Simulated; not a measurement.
# Ge(001) (P6_3/mmc bulk, slab 11 Å thick) with one adsorbed K per surface cell: simulated STM

The task: relax Ge(001) (P6_3/mmc bulk, slab 11 Å thick) with one adsorbed K per surface cell and compute the vacuum tail of its states by energy, as an STM tip samples it, and see how charge moves on adsorption.

Computed with an electronic-structure code (DFT PBE, scalar-relativistic, plane waves, PAW, unless a step's input says otherwise).

**1. The structure to begin with**

Symmetry: P3m1, No. 156, trigonal system. Conventional cell: a = 3.998 Å, b = 3.998 Å, c = 29.989 Å, α = 90.00°, β = 90.00°, γ = 120.00°. Ge (site symmetry 3m) has 3 Ge at 2.45 Å as nearest neighbours. Around Ge (site symmetry 3m) lie 4 Ge at 2.45 to 2.47 Å. Only part of the 9 independent sites is listed.

As a file:

```
CELL_PARAMETERS angstrom
3.99759 0.00000 0.00000
-1.99879 3.46201 0.00000
0.00000 0.00000 29.98929
ATOMIC_POSITIONS crystal
Ge 0.33333 0.66667 0.28343
Ge 0.66667 0.33333 0.31112
Ge 0.66667 0.33333 0.39346
Ge 0.33333 0.66667 0.42115
Ge 0.33333 0.66667 0.50349
Ge 0.66667 0.33333 0.53118
Ge 0.66667 0.33333 0.61352
Ge 0.33333 0.66667 0.64121
K 0.00000 0.00000 0.71657
```

Slab cut from the bulk at the bulk's listed lattice constants, lower half held.

**2. Relaxing the atoms**

input.yaml

```yaml
crystal:
  lattice:
    - [3.99758584, 0.0, 0.0]
    - [-1.99879292, 3.46201089, 0.0]
    - [0.0, 0.0, 29.989285381]
  atoms:
    - { symbol: Ge, position: [0.33333333, 0.66666666, 0.2834345631] }
    - { symbol: Ge, position: [0.66666667, 0.33333334, 0.3111183941] }
    - { symbol: Ge, position: [0.66666667, 0.33333334, 0.3934634977] }
    - { symbol: Ge, position: [0.33333333, 0.66666666, 0.4211473287] }
    - { symbol: Ge, position: [0.33333333, 0.66666666, 0.5034924227] }
    - { symbol: Ge, position: [0.66666667, 0.33333334, 0.5311762537] }
    - { symbol: Ge, position: [0.66666667, 0.33333334, 0.6135213573] }
    - { symbol: Ge, position: [0.33333333, 0.66666666, 0.6412051883] }
    - { symbol: K, position: [0.0, 0.0, 0.7165654369], spin: 1.0 }
basis:
  ecutwfc: 420.0
  fft_grid_basis: typed
kpoints:
  mp_grid: { grid: [9, 9, 1] }
hamiltonian:
  xc: pbe
  pseudopotentials: { kind: paw }
scf:
  occupations: { method: gaussian, width: 0.1 }
output:
  forces: true
  eigenvalues: true
  populations: true
efield:
  axis: 3
  dipole_correction: true
  ramp_width: 0.04
magnetization:
  spin_polarized: true
relax:
  adjacent_minimum: "off"
  f_tol: 0.04
  max_steps: 40
  constraints: [{ sites: [0, 1, 2, 3] }]
```

The run is started by

```console
$ dft run input.yaml --threads 2 --pin off --max-ram 4423MiB --backend cpu --events-out ev --progress --plain --runs-dir out
```

The log of the run:

```text
Warning: RAYON_NUM_THREADS=2 ignored (pool sized by the plan → 2); use --threads N
Engine: dft, aarch64-unknown-linux-gnu
Pseudopotentials: kind: paw
Pseudopotential: Ge, paw, valence charge 14, recommended cutoff 420 eV (normal), Ge.paw
Pseudopotential: K, paw, valence charge 9, recommended cutoff 420 eV (normal), K.paw
Functional definition: PBE
  parameter kappa = 0.804
  parameter beta = 0.06672455060314922
  exchange = pbe_x(kappa = kappa, mu = beta*pi^2/3)
  correlation = pbe_c(beta = beta)
Crystal: 9 atoms, lattice volume = 415.042 Å³
Basis set: ecut = 420 eV, 8189 PW (Γ), exchange–correlation on 54×54×432 points (8 copies of the dense FFT grid, shifted against one another)
Bands: 74, of which v1, the nominal top of the filled ones, is band 61 counted from 1 (60 counted from 0)
Symmetry: 6 space group operations
k-points: 12 of 81 (time reversal used)
Non-local potential: Ge, projectors of the file, l = 0: 2, l = 1: 2, l = 2: 3, l = 3: 1
Non-local potential: K, projectors of the file, l = 0: 3, l = 1: 2, l = 2: 2
PAW form: soft (Blöchl's): semilocal exchange-correlation on the pseudo side does not see the compensation charge
PAW one-centre angular grid: Ge, 590 points (default); XC on 64 Gauss nodes
PAW one-centre angular grid: K, 110 points (default); XC on 64 Gauss nodes
Initial density: superposition of atomic densities (neutral atoms: chi_scale 0, normalization atom)
Starting moments: Σ|m| = 1 μB on 1 of 9 sites
Initial wavefunctions: pseudopotential atomic-orbital guess
Functional: x = pbe(κ = 0.804, μ = 0.2195149727645171), c = pbe(β = 0.06672455060314922)
SCF iter   1: F=—  HF=-35897.429298 eV  |F-HF|=—  |Δ(HF+E_count)|=         —  Δρ=1.63e-2 (↑1.63e-2 ↓1.45e-2)  dr2=5.91e0  dr2_m=4.14e-1  M=0.006 μB ∫|m|=0.061 μB  β_m=0.30  ethr=3.10e-3  p=-0.000 e·Å  D=-9.88e-6 V/Å  ΔV_dip=0.00 eV  dr2_dipole=1.19e0  V_vac-E_F(+/−)=5.93/5.93 eV  ⟨swp⟩=7.0  Hψ=6806  notcnv=0  defer=7
efield: sawtooth ramp at fractional position 0.9800 (placed from the atoms, in the widest stretch of the axis that holds none; the zero of the levels goes with the place), width 0.0400; the density the first Hamiltonian is built on has a dipole p = -0.000 e·Å; the dipole correction subtracts the counter field D = -9.88e-6 V/Å, which shifts the + side's vacuum level by +0.00 eV against the − side's; the planar-averaged density in the ramp window peaks in size at 3.1e-5 e/Å³
preconditioner: auto → LDOS  [metal: Δε(μ)=0.069 eV  Ē_g=21.956 eV  σ=0.100 eV  W_gap=0.36  n_scr=98 (ndim 8)  ℏωp=19.9 eV  f_vac=0.461  D(μ)=4.15/eV (n_scr^D=12)]
spin=Collinear: LDOS preconditioning applied to the charge; magnetization (m = ρ↑ − ρ↓) channel mixes plain (no charge-response kernel on spin).
SCF iter   2: F=—  HF=-35896.484225 eV  |F-HF|=—  |Δ(HF+E_count)|=   9.45e-1  Δρ=1.09e-2 (↑1.09e-2 ↓1.08e-2)  dr2=5.59e0  dr2_m=2.06e-1  M=0.113 μB ∫|m|=0.123 μB  β_m=0.30  ethr=3.10e-3  p=0.317 e·Å  D=1.38e-1 V/Å  ΔV_dip=-4.15 eV  dr2_dipole=5.56e0  V_vac-E_F(+/−)=1.71/5.86 eV  ⟨swp⟩=3.3  Hψ=2813  notcnv=0  defer=166  κ⁻¹=1.0e0(r=1)
SCF iter   3: F=—  HF=-35896.764224 eV  |F-HF|=—  |Δ(HF+E_count)|=   2.80e-1  Δρ=9.18e-3 (↑9.18e-3 ↓8.61e-3)  dr2=2.75e0  dr2_m=1.06e-1  M=0.010 μB ∫|m|=0.044 μB  β_m=0.30  ethr=3.10e-3  p=0.118 e·Å  D=5.13e-2 V/Å  ΔV_dip=-1.54 eV  dr2_dipole=4.66e-1  V_vac-E_F(+/−)=4.17/5.70 eV  ⟨swp⟩=2.8  Hψ=4323  notcnv=0  defer=158  κ⁻¹=4.0e-3(r=2)
SCF iter   4: F=—  HF=-35897.101152 eV  |F-HF|=—  |Δ(HF+E_count)|=   3.37e-1  Δρ=7.01e-3 (↑5.93e-3 ↓7.01e-3)  dr2=3.67e1  dr2_m=5.18e-2  M=0.108 μB ∫|m|=0.111 μB  β_m=0.30  ethr=2.27e-3  p=0.380 e·Å  D=1.66e-1 V/Å  ΔV_dip=-4.97 eV  dr2_dipole=4.33e1  V_vac-E_F(+/−)=0.55/5.53 eV  ⟨swp⟩=5.4  Hψ=4699  notcnv=1  defer=149  κ⁻¹=1.2e-3(r=3)
[... 39 lines left out ...]
[... 19 lines left out ...]
relax step   2: F+E_penalty+E_count = -35896.44987274 eV  Δ(F+E_penalty+E_count) = -5.800e-2 eV  max|allowed force component| = 1.119e-1 eV/Å  Δτ_max = 0.1920 Å  (8 SCF iters, dr2 threshold 1.89e-5 eV, accepted)
[... 38 lines left out ...]
relax step   4: F+E_penalty+E_count = -35896.45727327 eV  Δ(F+E_penalty+E_count) = -9.677e-4 eV  max|allowed force component| = 8.932e-3 eV/Å  Δτ_max = 0.0407 Å  (11 SCF iters, accepted)
SCF converged after 11 iterations
Magnetization: 0.8218 μB (60.9109 up, 60.0891 down)
Absolute magnetization: 0.8418 μB (∫|ρ↑−ρ↓|, with the PAW one-centre terms)
Spin contamination: 0.0188 ħ² per cell (⟨S²⟩ above its minimum at these occupations)
Per-site moments (μB) at R_I (Å): [(0.16509007806312107, 1.0117742915785852), (0.03655413486598798, 1.0117742915785852), (0.04497417727942112, 1.0117742915785848), (0.019482080947567842, 1.0117742915785848), (0.008999862359707326, 1.018368934252772), (0.007028481903398238, 1.018368934252772), (0.0036376259029539133, 1.0295397571896074), (0.005520337346576234, 1.0295397571896074), (0.004274403928432327, 1.3532923178969458)]
Free energy (F): -35896.457273 eV
Harris-Foulkes:  -35896.457273 eV  (|F-HF|=1.16e-10)
Internal energy: -35896.440926 eV  (E = F + TS)
E sigma→0 (E₀):  -35896.449100 eV
Entropy (-TS):   -0.016347 eV (-1.816 meV/atom)
Fermi energy:    2.478476 eV
Dipole field:    D = 0.078577 V/Å  (p = 0.180229 e·Å, saw-weighted, corrected)
Work function:   Φ+ = 2.2587 eV   Φ− = 4.6154 eV
Levels:          The Fermi level and band energies are counted from a zero that moves with the ramp; work functions are not
Vacuum region:   at the solve's end the planar-averaged density reaches 1.78e-5 e/Å³ inside the ramp window [0.9513, 0.0580] (bound 1e-5 e/Å³), and -1.75e-5 e/Å³ on another of its planes; by the running means of the window's planes the mean density over a ramp is at most 1.09e-5 e/Å³, which is held to the bound (the quickstart, § The vacuum guard, A window that rings)
--- Per-component energies (eV) ---
  E_band       = -1966.816069
  E_kinetic    = 1142.871890
  E_local      = -147554.609691  (includes V_loc(G=0)·N_el)
  E_nonlocal   = 3357.076997
  E_hartree    = 72143.022079
  E_xc         = -738.069142
  E_vxc        = -679.353570  (∫ρ·V_xc dr)
  E_paw        = -16936.620183  (= ΣΔE_a)
  E_vpaw       = -2524.749271  (= ΣTr[D̂ρ^β])
  E_aug_tail   = 0.002593  (compensation charges beyond the density's cutoff)
  E_efield     = 0.007081  (sawtooth field / dipole correction)
  E_vefield    = 5.913906  (∫n·V_field dr)
  E_ewald      = 52689.877449
  E_smearing   = -0.016347  (= −TS)
  E_closure    = 0.000000  (closes the sum)
  Σ components = -35896.457273   (vs F -35896.457273, Δ=0.00e0)
--- Forces (eV/Å), atoms counted from 1 ---
  atom   1  Ge     0.00000000    -0.00000000    -0.16974526
  atom   2  Ge    -0.00000000     0.00000000    -0.29728275
  atom   3  Ge     0.00000000     0.00000000     0.15294468
  atom   4  Ge     0.00000000    -0.00000000     0.30792898
  atom   5  Ge     0.00000000    -0.00000000    -0.00088677
  atom   6  Ge     0.00000000     0.00000000    -0.00273006
  atom   7  Ge     0.00000000     0.00000000     0.00340205
  atom   8  Ge     0.00000000    -0.00000000     0.00893167
  atom   9  K      0.00000000     0.00000000    -0.00259847
  max |Σ_I F_I| component: 3.59e-5 eV/Å
--- Band table (eV; the first three rows and the last of 24) ---
[... 4 lines left out ...]
--- Relaxed structure (4 steps of the walk, 4 accepted, 0 SCFs on fresh bases) ---
  F+E_penalty+E_count = -35896.45727327 eV   max|allowed force component| = 8.932e-3 eV/Å
  atoms:
    - { symbol: Ge, position: [0.33333333333333337, 0.6666666666666666, 0.2834345631] }
    - { symbol: Ge, position: [0.6666666666666666, 0.3333333333333333, 0.3111183940999999] }
    - { symbol: Ge, position: [0.6666666666666666, 0.3333333333333333, 0.3934634977] }
    - { symbol: Ge, position: [0.33333333333333337, 0.6666666666666666, 0.42114732869999993] }
    - { symbol: Ge, position: [0.33333333333333337, 0.6666666666666666, 0.5047625720588043] }
    - { symbol: Ge, position: [0.6666666666666666, 0.3333333333333333, 0.5339838031605011] }
    - { symbol: Ge, position: [0.6666666666666666, 0.3333333333333333, 0.6177436825416189] }
    - { symbol: Ge, position: [0.33333333333333337, 0.6666666666666666, 0.6494197230681417] }
    - { symbol: K, position: [1.0194767916977782e-17, 2.4045206230677456e-33, 0.7271660119828607] }
--- Löwdin populations: 9 sites ---
  site symbol       q [e]    m [muB]
     0     Ge     13.9652     0.5212
     1     Ge     13.9975     0.0422
     2     Ge     13.9610     0.1032
     3     Ge     13.9741     0.0414
     4     Ge     13.9732     0.0196
     5     Ge     13.9651     0.0155
     6     Ge     13.9833     0.0078
     7     Ge     14.4528     0.0190
     8      K      8.4753     0.0348
  spilling = 0.002088 (of n_electrons = 121.000000)
```

It took 9.7 min on 2 threads of Arm Neoverse N1, shared host; peak memory 1.1 GiB.

The steps of the relaxation:

| step | energy from step 1 (eV/cell) | largest force component (eV/Å) |
| --- | --- | --- |
| 1 | 0.0000 | 0.5495 |
| 2 | -0.0580 | 0.1119 |
| 3 | -0.0644 | 0.0508 |
| 4 | -0.0654 | 0.0089 |

Step 1 is the start.

The cell repeats along c, and a dipole correction in the vacuum removes the field between the copies.

Atoms 1, 2, 3, 4 (counted from 1; the input counts from 0) are held at their places.

This gives work function 2.26 eV (top face), 4.62 eV (bottom face); dipole along +c 0.180 e·Å per cell.

[end of part 1 of 4]
